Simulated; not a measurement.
# BiSbS4: one candidate of a structure search, part 3 of 3

Where does this trial cell of BiSbS4 go when cell and atoms are let free?

DFT PBE, scalar-relativistic, plane waves, PAW.

## Step 5: Relaxing again on a mesh for the new cell

Contents of input.yaml:

```yaml
crystal:
  lattice:
    - [6.8474569502, 0.0, 0.0]
    - [-3.4237284751, 5.9300716702, 0.0]
    - [0.0, 0.0, 3.4332575155]
  atoms:
    - { symbol: Sb, position: [0.6666666667, 0.3333333333, 0.0] }
    - { symbol: Bi, position: [0.3333333333, 0.6666666667, 0.0] }
    - { symbol: S, position: [0.0, 0.0, 0.0] }
    - { symbol: S, position: [0.3240685118, 0.1620342559, 0.5] }
    - { symbol: S, position: [0.8379657441, 0.1620342559, 0.5] }
    - { symbol: S, position: [0.8379657441, 0.6759314882, 0.5] }
basis:
  ecutwfc: 420
kpoints:
  mp_grid: { grid: [6, 6, 12] }
hamiltonian:
  xc: pbe
scf:
  occupations: { method: gaussian, width: 0.1 }
output:
  forces: true
  stress: true
  eigenvalues: true
  write_density: true
  write_potential: true
  elf: true
  volumetric_format: npy
relax:
  adjacent_minimum: "off"
  f_tol: 0.01
  max_steps: 80
  cell: { stress_tol: 0.05 }
```

Run with:

```bash
$ dft run input.yaml --threads 1 --pin off --max-ram 2560MiB --backend cpu --events-out ev --progress --plain --runs-dir out
```

The program printed:

```text
Warning: RAYON_NUM_THREADS=1 ignored (pool sized by the plan → 1); use --threads N
Engine: dft, x86_64-unknown-linux-gnu
Pseudopotentials: kind: paw
Pseudopotential: Sb, paw, valence charge 15, recommended cutoff 420 eV (normal), Sb.paw
Pseudopotential: Bi, paw, valence charge 15, recommended cutoff 420 eV (normal), Bi.paw
Pseudopotential: S, paw, valence charge 6, recommended cutoff 420 eV (normal), S.paw
Functional definition: PBE
  parameter kappa = 0.804
  parameter beta = 0.06672455060314922
  exchange = pbe_x(kappa = kappa, mu = beta*pi^2/3)
  correlation = pbe_c(beta = beta)
Crystal: 6 atoms, lattice volume = 139.411 Å³
Basis set: ecut = 420 eV, 2735 PW (Γ), exchange–correlation on 96×96×48 points (8 copies of the dense FFT grid, shifted against one another)
Bands: 33, of which v1, the nominal top of the filled ones, is band 27 counted from 1 (26 counted from 0)
Symmetry: 12 space group operations
Space group: P-6m2 (ITA 187), of the structure as read, at distance tolerance 5.2e-5 Å
k-points: 49 of 432 (time reversal used)
Non-local potential: Sb, projectors of the file, l = 0: 2, l = 1: 2, l = 2: 2, l = 3: 2
Non-local potential: Bi, projectors of the file, l = 0: 2, l = 1: 2, l = 2: 2, l = 3: 2
Non-local potential: S, projectors of the file, l = 0: 2, l = 1: 2, l = 2: 2
PAW form: soft (Blöchl's): semilocal exchange-correlation on the pseudo side does not see the compensation charge
PAW one-centre angular grid: Sb, 590 points (default); XC on 64 Gauss nodes
PAW one-centre angular grid: Bi, 590 points (default); XC on 64 Gauss nodes
PAW one-centre angular grid: S, 110 points (default); XC on 64 Gauss nodes
Initial density: superposition of atomic densities (neutral atoms: chi_scale 0, normalization atom), corrected by the library's trained network
Initial wavefunctions: pseudopotential atomic-orbital guess
Functional: x = pbe(κ = 0.804, μ = 0.2195149727645171), c = pbe(β = 0.06672455060314922)
SCF iter   1: F=—  HF=-22486.368552 eV  |F-HF|=—  |Δ(HF+E_count)|=         —  Δρ=2.48e-3  dr2=1.16e-2  ethr=1.77e-3  ⟨swp⟩=7.2  Hψ=7252  notcnv=0
preconditioner: auto → Kerker (q_TF=auto, 2.329 Å⁻¹)  [metal: Δε(μ)=0.042 eV  Ē_g=7.986 eV  σ=0.100 eV  W_gap=0.23  n_scr=32 (ndim 8)  ℏωp=18.3 eV  f_vac=0.000  D(μ)=4.05/eV (n_scr^D=32)]
SCF iter   2: F=—  HF=-22486.365041 eV  |F-HF|=—  |Δ(HF+E_count)|=   3.51e-3  Δρ=1.54e-3  dr2=5.23e-3  ethr=2.14e-5  ⟨swp⟩=2.6  Hψ=3055  notcnv=0
SCF iter   3: F=—  HF=-22486.364734 eV  |F-HF|=—  |Δ(HF+E_count)|=   3.07e-4  Δρ=4.18e-4  dr2=1.81e-4  ethr=9.69e-6  ⟨swp⟩=2.3  Hψ=2593  notcnv=0
SCF iter   4: F=—  HF=-22486.364670 eV  |F-HF|=—  |Δ(HF+E_count)|=   6.46e-5  Δρ=2.03e-4  dr2=4.29e-5  ethr=3.35e-7  ⟨swp⟩=2.2  Hψ=2589  notcnv=0
SCF iter   5: F=—  HF=-22486.364865 eV  |F-HF|=—  |Δ(HF+E_count)|=   1.95e-4  Δρ=4.49e-5  dr2=3.11e-6  ethr=7.94e-8  ⟨swp⟩=2.0  Hψ=2910  notcnv=0
SCF iter   6: F=—  HF=-22486.364865 eV  |F-HF|=—  |Δ(HF+E_count)|=   1.88e-7  Δρ=1.06e-5  dr2=2.23e-7  ethr=5.76e-9  ⟨swp⟩=2.0  Hψ=2795  notcnv=0
SCF iter   7: F=-22486.364865 eV  HF=-22486.364865 eV  |F-HF|=3.48e-9  |Δ(HF+E_count)|=   1.04e-7  Δρ=2.90e-6  dr2=2.09e-8  ethr=1.85e-10  ⟨swp⟩=11.5  Hψ=11584  notcnv=0
SCF 1 converged in 7 iterations: F = -22486.364865 eV  dr2 = 2.09e-8
relax step   1: F+E_penalty+E_count = -22486.36486488 eV  Δ(F+E_penalty+E_count) = +0.000e0 eV  max|allowed force component| = 2.640e-2 eV/Å  Δτ_max = 0.0000 Å  P = -0.014 GPa  Ω = 139.411 Å³  (7 SCF iters, dr2 threshold 1.00e-7 eV, accepted)
Crystal: 6 atoms, lattice volume = 139.541 Å³
Initial density: handed on by an earlier stage of this run
Initial wavefunctions: those handed on with the density
iter 1 solved again at ethr=1.07e-6 eV; its pass at ethr=3.10e-3 eV (dr2=5.77e-4 eV) is discarded
SCF iter   1: F=—  HF=-22486.366859 eV  |F-HF|=—  |Δ(HF+E_count)|=         —  Δρ=4.79e-4  dr2=6.08e-4  ethr=1.07e-6  ⟨swp⟩=3.0  Hψ=9283  notcnv=0
preconditioner: auto → Kerker (q_TF=auto, 2.329 Å⁻¹)  [metal: Δε(μ)=0.023 eV  Ē_g=7.992 eV  σ=0.100 eV  W_gap=0.13  n_scr=32 (ndim 8)  ℏωp=18.3 eV  f_vac=0.000  D(μ)=3.44/eV (n_scr^D=20)]
SCF iter   2: F=—  HF=-22486.366797 eV  |F-HF|=—  |Δ(HF+E_count)|=   6.19e-5  Δρ=2.76e-4  dr2=2.33e-4  ethr=1.07e-6  ⟨swp⟩=1.0  Hψ=1617  notcnv=0
SCF iter   3: F=—  HF=-22486.366963 eV  |F-HF|=—  |Δ(HF+E_count)|=   1.66e-4  Δρ=4.11e-5  dr2=3.73e-6  ethr=4.31e-7  ⟨swp⟩=2.1  Hψ=1851  notcnv=0
iter 4 did not close the SCF: its close was put off for the readings that it lacked (scf_convergence_deferred on its scf_iter line)
SCF iter   4: F=-22486.366963 eV  HF=-22486.366963 eV  |F-HF|=5.26e-9  |Δ(HF+E_count)|=   1.54e-8  Δρ=8.08e-6  dr2=9.14e-8  ethr=6.91e-9  ⟨swp⟩=2.1  Hψ=2369  notcnv=0
iter 5 did not close the SCF: its close was put off for the readings that it lacked (scf_convergence_deferred on its scf_iter line)
SCF iter   5: F=-22486.366963 eV  HF=-22486.366963 eV  |F-HF|=2.99e-9  |Δ(HF+E_count)|=   1.67e-8  Δρ=3.02e-6  dr2=1.90e-8  ethr=1.69e-10  ⟨swp⟩=2.0  Hψ=2929  notcnv=0
SCF iter   6: F=-22486.366963 eV  HF=-22486.366963 eV  |F-HF|=3.35e-10  |Δ(HF+E_count)|=   7.48e-9  Δρ=8.03e-7  dr2=1.61e-9  ethr=3.53e-11  ⟨swp⟩=6.6  Hψ=10347  notcnv=0
SCF 2 converged in 6 iterations: F = -22486.366963 eV  dr2 = 1.61e-9
relax step   2: F+E_penalty+E_count = -22486.36696339 eV  Δ(F+E_penalty+E_count) = -2.099e-3 eV  max|allowed force component| = 4.210e-3 eV/Å  Δτ_max = 0.0026 Å  P = +0.088 GPa  Ω = 139.541 Å³  energy of the carried Pulay correction = -1.709e-5 eV  (6 SCF iters, dr2 threshold 5.05e-7 eV, accepted)
Crystal: 6 atoms, lattice volume = 139.769 Å³
iter 1 solved again at ethr=4.38e-8 eV; its pass at ethr=3.10e-3 eV (dr2=2.36e-5 eV) is discarded
SCF iter   1: F=—  HF=-22486.366779 eV  |F-HF|=—  |Δ(HF+E_count)|=         —  Δρ=7.14e-5  dr2=1.84e-5  ethr=4.38e-8  ⟨swp⟩=2.4  Hψ=8202  notcnv=0
preconditioner: auto → Kerker (q_TF=auto, 2.328 Å⁻¹)  [metal: Δε(μ)=0.032 eV  Ē_g=7.983 eV  σ=0.100 eV  W_gap=0.17  n_scr=32 (ndim 8)  ℏωp=18.3 eV  f_vac=0.000  D(μ)=3.45/eV (n_scr^D=20)]
SCF iter   2: F=—  HF=-22486.366982 eV  |F-HF|=—  |Δ(HF+E_count)|=   2.03e-4  Δρ=4.26e-5  dr2=6.82e-6  ethr=3.41e-8  ⟨swp⟩=1.0  Hψ=1617  notcnv=0
SCF iter   3: F=—  HF=-22486.366981 eV  |F-HF|=—  |Δ(HF+E_count)|=   1.02e-6  Δρ=7.56e-6  dr2=1.66e-7  ethr=1.26e-8  ⟨swp⟩=2.5  Hψ=2126  notcnv=0
iter 4 did not close the SCF: its close was put off for the readings that it lacked (scf_convergence_deferred on its scf_iter line)
SCF iter   4: F=-22486.366981 eV  HF=-22486.366981 eV  |F-HF|=1.60e-9  |Δ(HF+E_count)|=   1.90e-8  Δρ=1.97e-6  dr2=8.76e-9  ethr=3.07e-10  ⟨swp⟩=2.1  Hψ=2320  notcnv=0
iter 5 did not close the SCF: its close was put off for the readings that it lacked (scf_convergence_deferred on its scf_iter line)
SCF iter   5: F=-22486.366981 eV  HF=-22486.366981 eV  |F-HF|=2.04e-10  |Δ(HF+E_count)|=  6.51e-10  Δρ=7.54e-7  dr2=1.12e-9  ethr=1.62e-11  ⟨swp⟩=2.1  Hψ=2925  notcnv=0
SCF iter   6: F=-22486.366981 eV  HF=-22486.366981 eV  |F-HF|=7.28e-12  |Δ(HF+E_count)|=  4.51e-10  Δρ=2.32e-7  dr2=1.04e-10  ethr=2.07e-12  ⟨swp⟩=5.1  Hψ=9093  notcnv=0
SCF 3 converged in 6 iterations: F = -22486.366981 eV  dr2 = 1.04e-10
relax step   3: F+E_penalty+E_count = -22486.36698124 eV  Δ(F+E_penalty+E_count) = -1.784e-5 eV  max|allowed force component| = 7.881e-3 eV/Å  Δτ_max = 0.0010 Å  P = -0.013 GPa  Ω = 139.769 Å³  energy of the carried Pulay correction = -4.688e-5 eV  (6 SCF iters, dr2 threshold 2.70e-8 eV, accepted)
Initial wavefunctions: pseudopotential atomic-orbital guess (no wavefunctions were taken with the density)
iter 1 solved again at ethr=2.81e-7 eV; its pass at ethr=3.10e-3 eV (dr2=1.52e-4 eV) is discarded
SCF iter   1: F=—  HF=-22486.366814 eV  |F-HF|=—  |Δ(HF+E_count)|=         —  Δρ=2.10e-5  dr2=2.50e-8  ethr=2.81e-7  ⟨swp⟩=3.4  Hψ=11707  notcnv=0
eigensolver tolerance schedule: the retry pair's looser diagonalisation over-reported the residual by 6081.63 of it (diagonalisation noise at 1.23 of the residual, at the tolerance the schedule requests for it); recorded, not acted on — ethr = c·dr2/N_el stays at c = 1.0e-1
preconditioner: auto → Kerker (q_TF=auto, 2.328 Å⁻¹)  [metal: Δε(μ)=0.031 eV  Ē_g=7.983 eV  σ=0.100 eV  W_gap=0.17  n_scr=32 (ndim 8)  ℏωp=18.3 eV  f_vac=0.000  D(μ)=3.45/eV (n_scr^D=20)]
SCF iter   2: F=—  HF=-22486.367027 eV  |F-HF|=—  |Δ(HF+E_count)|=   2.12e-4  Δρ=1.06e-5  dr2=6.22e-9  ethr=4.62e-11  ⟨swp⟩=3.5  Hψ=4338  notcnv=0
SCF iter   3: F=—  HF=-22486.367028 eV  |F-HF|=—  |Δ(HF+E_count)|=   1.35e-6  Δρ=4.54e-6  dr2=1.16e-9  ethr=1.15e-11  ⟨swp⟩=2.3  Hψ=2470  notcnv=0
SCF iter   4: F=—  HF=-22486.367028 eV  |F-HF|=—  |Δ(HF+E_count)|=   2.65e-7  Δρ=1.45e-6  dr2=1.12e-10  ethr=2.14e-12  ⟨swp⟩=2.1  Hψ=2271  notcnv=0
iter 5 did not close the SCF: its close was put off for the readings that it lacked (scf_convergence_deferred on its scf_iter line)
SCF iter   5: F=-22486.367028 eV  HF=-22486.367028 eV  |F-HF|=8.04e-10  |Δ(HF+E_count)|=   2.96e-8  Δρ=2.39e-7  dr2=6.89e-12  ethr=1.00e-12  ⟨swp⟩=1.3  Hψ=1631  notcnv=0
SCF iter   6: F=-22486.367028 eV  HF=-22486.367028 eV  |F-HF|=1.09e-11  |Δ(HF+E_count)|=  7.93e-10  Δρ=3.43e-8  dr2=9.08e-13  ethr=1.00e-12  ⟨swp⟩=5.0  Hψ=7604  notcnv=0
SCF 4 converged in 6 iterations: F = -22486.367028 eV  dr2 = 9.08e-13
relax step   4: F+E_penalty+E_count = -22486.36702836 eV  Δ(F+E_penalty+E_count) = -4.712e-5 eV  max|allowed force component| = 7.884e-3 eV/Å  Δτ_max = 0.0000 Å  P = -0.013 GPa  Ω = 139.769 Å³  stress off target by 2.10e-2 GPa  SCF on the basis re-selected at this cell (its energy is not comparable with the rows above)  (6 SCF iters)
basis re-selected at this cell: Δ(F+E_penalty+E_count) = -4.712e-5 eV, ΔP = -0.000 GPa vs the last step (what re-selecting the basis moved, of the pressure what is left beyond the Pulay correction that the steps carried, after the strain that the cell walked since its last selection, with what the two solves' SCF thresholds leave and, on support functions, any second-order correction that the steps lacked; it is no measure of the basis error at this ecutwfc). This SCF's stress stands 2.10e-2 GPa from its target on what of the cell is left free (relax.cell.stress_tol is 5.00e-2 GPa) and its largest allowed force component is 7.88e-3 eV/Å (relax.f_tol is 1.00e-2 eV/Å): within both
SCF converged after 6 iterations
Free energy (F): -22486.367028 eV
Harris-Foulkes:  -22486.367028 eV  (|F-HF|=1.09e-11)
Internal energy: -22486.349792 eV  (E = F + TS)
E sigma→0 (E₀):  -22486.358410 eV
Entropy (-TS):   -0.017236 eV (-2.873 meV/atom)
Fermi energy:    8.368970 eV
--- Per-component energies (eV) ---
  E_band       = -288.448602
  E_kinetic    = 926.802415
  E_local      = -3760.539475  (includes V_loc(G=0)·N_el)
  E_nonlocal   = 1039.819232
  E_hartree    = 1445.416431
  E_xc         = -674.019222
  E_vxc        = -584.798629  (∫ρ·V_xc dr)
  E_paw        = -17639.331991  (= ΣΔE_a)
  E_vpaw       = -800.564605  (= ΣTr[D̂ρ^β])
  E_aug_tail   = -0.000432  (compensation charges beyond the density's cutoff)
  E_ewald      = -3824.496750
  E_smearing   = -0.017236  (= −TS)
  E_closure    = 0.000000  (closes the sum)
  Σ components = -22486.367028   (vs F -22486.367028, Δ=0.00e0)
--- Forces (eV/Å), atoms counted from 1 ---
  atom   1  Sb    -0.00000000     0.00000000     0.00000000
  atom   2  Bi    -0.00000000    -0.00000000     0.00000000
  atom   3  S      0.00000000     0.00000000     0.00000000
  atom   4  S      0.00682787     0.00394207    -0.00000000
  atom   5  S     -0.00682787     0.00394207    -0.00000000
  atom   6  S     -0.00000000    -0.00788415     0.00000000
  max |Σ_I F_I| component: 3.38e-17 eV/Å
--- Stress (GPa, compression-positive) ---
       -0.009425       0.000000       0.000000
        0.000000      -0.009425      -0.000000
        0.000000      -0.000000      -0.020995
  P = ⅓ Tr σ = -0.0133 GPa (-0.133 kbar)
--- Band table (eV; the first three rows and the last of 49) ---
  k-point 0: bands = ["-21.2059", "-21.1812", "-21.1812", "-21.1629", "-21.1629", "-14.9611", "-14.9611", "-14.9305", "-14.8360", "-14.8360", "-7.4446", "-4.7479", "-4.7479", "-4.4915", "-2.7442", "0.9674", "2.5162", "2.5162", "4.3432", "5.4484", "5.4484", "6.9478", "6.9478", "7.0092", "7.6686", "7.7754", "7.7754", "8.3677", "9.2127", "9.2127", "11.8570", "12.1999", "12.1999"]
  k-point 1: bands = ["-21.2014", "-21.1810", "-21.1810", "-21.1646", "-21.1646", "-14.9607", "-14.9607", "-14.9189", "-14.8396", "-14.8396", "-7.3710", "-4.6967", "-4.6967", "-4.4367", "-2.6776", "0.6807", "2.5971", "2.5971", "4.5018", "5.4585", "5.4585", "6.1974", "6.1974", "6.4085", "7.0425", "8.4349", "8.4349", "9.1944", "9.1944", "9.5276", "11.4494", "11.8507", "11.8507"]
  k-point 2: bands = ["-21.1892", "-21.1805", "-21.1805", "-21.1692", "-21.1692", "-14.9598", "-14.9598", "-14.8871", "-14.8494", "-14.8494", "-7.1517", "-4.5500", "-4.5500", "-4.2886", "-2.4867", "0.0063", "2.8355", "2.8355", "4.7852", "4.8816", "4.8816", "4.9744", "5.8426", "5.8426", "7.1363", "9.0118", "9.0118", "9.1311", "9.1311", "9.7723", "10.7184", "11.2314", "11.2314"]
  k-point 48: bands = ["-21.1885", "-21.1885", "-21.1781", "-21.1781", "-21.1390", "-14.9558", "-14.9558", "-14.8894", "-14.8894", "-14.7563", "-4.8908", "-4.6075", "-4.5781", "-3.8050", "-1.5195", "-1.4285", "2.1814", "2.3765", "2.8727", "3.7338", "3.8093", "4.5630", "6.0691", "6.5142", "6.5304", "6.6804", "7.1693", "8.8264", "8.8432", "9.7819", "10.4163", "10.7658", "10.8998"]
--- Relaxed structure (3 steps of the walk, 3 accepted, 1 SCFs on fresh bases) ---
  F+E_penalty+E_count = -22486.36702836 eV   max|allowed force component| = 7.884e-3 eV/Å   (the final SCF, on the basis selected at the relaxed cell)
  cell:  # Å, volume = 139.7694 Å³
    - [6.877736797395558, 0.0, 0.0]
    - [-3.438868398697779, 5.95629478708758, 0.0]
    - [0.0, 0.0, 3.411853710882649]
  atoms:
    - { symbol: Sb, position: [0.6666666666666667, 0.33333333333333337, 0.0] }
    - { symbol: Bi, position: [0.33333333333333337, 0.6666666666666669, 0.0] }
    - { symbol: S, position: [-2.3750470730303108e-20, 6.069204191345349e-34, 0.0] }
    - { symbol: S, position: [0.32347180553515265, 0.16173590276757632, 0.5000000000000001] }
    - { symbol: S, position: [0.8382640972324238, 0.16173590276757632, 0.5000000000000001] }
    - { symbol: S, position: [0.8382640972324238, 0.6765281944648476, 0.5000000000000001] }
```

It took 93 s on 1 thread of Intel Xeon Platinum 8259CL at 2.50GHz (Skylake/Cascade Lake), shared host; peak memory 0.53 GiB.

Relaxation path:

```csv
step,E - E(step 1) (eV/cell),largest force component (eV/Å),pressure (GPa),volume (Å³)
1,0.0000,0.0264,-0.01,139.41
2,-0.0021,0.0042,0.09,139.54
3,-0.0021,0.0079,-0.01,139.77
4,-0.0022,0.0079,-0.01,139.77
```

Step 1 is the start. Step 4 repeats the geometry before it on a plane-wave basis chosen anew for that cell, so its energy need not be comparable with the rows above.

|  | before | after | change |
| --- | --- | --- | --- |
| a (Å) | 6.847 | 6.878 | +0.4 % |
| b (Å) | 6.847 | 6.878 | +0.4 % |
| c (Å) | 3.433 | 3.412 | -0.6 % |
| volume (Å³/atom) | 23.24 | 23.29 | +0.3 % |
| shortest distance (Å) | 2.577 | 2.573 | -0.1 % |
| space group (0.01 Å) | P-6m2 | P-6m2 | same |

The run keeps the 12 symmetry operations of the start, so it could not have lowered the symmetry.

Density in a lattice plane of the grid's cell (edges 6.88 and 6.88 Å, at 0.000 of the third edge), which holds Sb and Bi and S.

Ten even steps from '0' (0.03 e/Å³) to '9' (19.73 e/Å³):
```
000000000000000000000000
000000000000000000000000
000000000000000000000000
000000000000000000000000
000000012221000000000000
000000123320000000000000
000000233310000000000000
000001222100000000000000
000000110000000000000000
000000000000000000000000
000000000000000000000000
000000000000000134200000
000000000000001597200000
000000000000002783000000
000000000000001220000000
000000000000000000000000
000000000000000000000000
000000000000000000000000
000000000000000000000000
000000000000000000000000
```
Columns run along the first of these edges and rows up along the second, over one cell in 24 and 20 even steps from the bottom left corner. Atoms in the plane (fractional): Sb at (0.67, 0.33), Bi at (0.33, 0.67), S at (1.00, 0.00).

ELF in the same plane.

Ten even steps from ' ' (0.00) to '@' (0.84):
```
==%%@@%%==..      ..::::::....      ..++@@@@%%--
@@@@%%==..    ..::--======--::..    ::**@@@@@@@@
%%**--..  ..::==============--..    ::++%%@@@@@@
--..    ..--====++++++++++==--..    ..::==++++==
      ..--==++==--::--++++==--..      ..........
    ..--==++==......::++++==::..                
  ..::====++::..--..--++==--..                  
  ..--==++==::..::--++====::..  ..............  
..::====++++====++++====::......::----------::..
..::--====++++++====--::....::--============::..
....::==========--::......--====--::----====--..
  ....::::::::::..    ..--====::    ..--====::..
                    ..::====::      ..--==--..  
                    ::--==--        ::==--::..  
  ..::::::..      ..::====--..  ..--==--::..    
--++####++::..    ..::======----====--::..    ..
%%@@@@@@##==..    ..::--==========--....    ::++
@@@@@@@@%%==..    ....::--------::..    ..--##@@
==--%%@@%%==..      ............        --##@@%%
  ::@@@@##::          ......          ::##@@@@::
```
Columns run along the first of these edges and rows up along the second, over one cell in 24 and 20 even steps from the bottom left corner. Atoms in the plane (fractional): Sb at (0.67, 0.33), Bi at (0.33, 0.67), S at (1.00, 0.00).

Both are smooth fields of the valence electrons: close to the nuclei they are not physical.

The highest ELF values outside the cores: 0.92 beside S, off the lines to its neighbours, 0.9 Å from S; 0.86 in the shell around S, 0.8 Å from S; 0.45 beside Bi, off the lines to its neighbours, 1.3 Å from Bi.

## Step 6: Changing settings: symmetry.detect false, xc_grid 2

Contents of input.yaml:

```yaml
crystal:
  lattice:
    - [6.8777367974, 0.0, 0.0]
    - [-3.4388683987, 5.9562947871, 0.0]
    - [0.0, 0.0, 3.4118537109]
  atoms:
    - { symbol: Sb, position: [0.6666666667, 0.3333333333, 0.0] }
    - { symbol: Bi, position: [0.3333333333, 0.6666666667, 0.0] }
    - { symbol: S, position: [0.0, 0.0, 0.0] }
    - { symbol: S, position: [0.3234718055, 0.1617359028, 0.5] }
    - { symbol: S, position: [0.8382640972, 0.1617359028, 0.5] }
    - { symbol: S, position: [0.8382640972, 0.6765281945, 0.5] }
  symmetry: { detect: false }
basis:
  ecutwfc: 420
  xc_grid: 2
kpoints:
  mp_grid: { grid: [6, 6, 12] }
hamiltonian:
  xc: pbe
scf:
  occupations: { method: gaussian, width: 0.1 }
output:
  forces: true
  eigenvalues: true
  stress: true
```

Run with:

```bash
$ dft run input.yaml --threads 1 --pin off --max-ram 2560MiB --backend cpu --events-out ev --progress --plain --runs-dir out
```

The program printed, cut to the lines that bear on the results:

```text
Warning: RAYON_NUM_THREADS=1 ignored (pool sized by the plan → 1); use --threads N
[...]
[... 5 set-up lines as earlier in the session ...]
[...]
Crystal: 6 atoms, lattice volume = 139.769 Å³
[...]
  atom   3  S     -0.00000031     0.00000006     0.00000005
  atom   4  S      0.00684072     0.00394949    -0.00000003
  atom   5  S     -0.00684048     0.00394937     0.00000002
  atom   6  S      0.00000001    -0.00789889    -0.00000004
[...]
--- Stress (GPa, compression-positive) ---
       -0.009408       0.000000      -0.000000
        0.000000      -0.009408       0.000000
       -0.000000       0.000000      -0.020913
  P = ⅓ Tr σ = -0.0132 GPa (-0.132 kbar)
--- Band table (eV; the first three rows and the last of 220) ---
[...]
```

It took 1.8 min on 1 thread of Intel Xeon Platinum 8259CL at 2.50GHz (Skylake/Cascade Lake), shared host; peak memory 0.93 GiB.

```
    run     ending  energy change  pressure (GPa)  gap (eV)  force (eV/Å)  cycles     time
 step 5  converged              0             0.0      0.00          0.01       -     93 s
variant  converged   0.0 meV/atom             0.0      0.00          0.01       7  1.8 min
```

The changed use of symmetry doesn't alter the result here (within 0.5 meV/atom).

## Step 7: What came out

What follows sums up all 3 parts. Changes of volume or cell count from the first structure of part 1.

| quantity | value |
| --- | --- |
| symmetry at the end (tolerance 0.05 Å) | space group P-6m2 (No. 187) |
| conventional cell | a = 6.878 Å, b = 6.878 Å, c = 3.412 Å, α = 90.00°, β = 90.00°, γ = 120.00° |
| volume | 23.29 Å³/atom |
| energy over the elements | +0.49 eV/atom |
| gap on the mesh | none (metal) |

**Reading.** The space group P-6m2 (No. 187) is kept, and the volume per atom shrinks by 8.2 % from the first guess. With a positive formation energy it can't be a ground state. No finished test with a distortion of lower symmetry is shown, so the end may be a saddle point. The runs treat Bi, Sb without spin-orbit coupling.
